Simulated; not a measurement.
## TaWSe4: equation of state with PBE

TaWSe4:

```xyz
6
Lattice="3.4025 0.0000 0.0000 -1.7013 2.9467 0.0000 0.0000 0.0000 13.5755" Properties=species:S:1:pos:R:3 pbc="T T T"
W     1.7013    0.9822    0.0000
Ta    1.7013    0.9822    6.7877
Se    0.0000    1.9644    5.0778
Se    0.0000    0.0000    1.6546
Se    0.0000    0.0000   11.9209
Se    0.0000    1.9644    8.4977
```

The cell comes from a database or a generator and needn't be the stable form of this composition.

- Program: an electronic-structure code
- Task: equation of state
- Functional: PBE
- Potentials or basis: built-in PAW
- Cutoff: 420 eV
- Density cutoff: 1680 eV
- k mesh: 9 × 9 × 2
- Occupations: fermi-dirac, width 0.05 eV
- Spin: no spin polarisation

```
Equilibrium volume                        : 22.58 Å³/atom
Bulk modulus at fixed shape and positions : 113 GPa
Pressure derivative of the bulk modulus   : 4.4
```

Energy against volume, from the lowest point:
```
volume (Å³/atom)  energy (meV/atom)
          21.324              26.94
          21.778              10.44
          22.231               1.73
          22.685               0.00
          23.139               4.55
          23.592              14.72
          24.046              29.94
```

All runs of the series together: 73 s on 2 threads of Arm Neoverse V1, on a shared host.

Caveat: the cell was scaled at fixed shape and fractional positions, which overstates the stiffness of a crystal with free parameters, most of all of layers and chains; this functional lacks dispersion, which binds the layers, so the pressure and a relaxed spacing across them are unreliable. Spin-orbit coupling is left out, which matters for the levels of Ta, W.
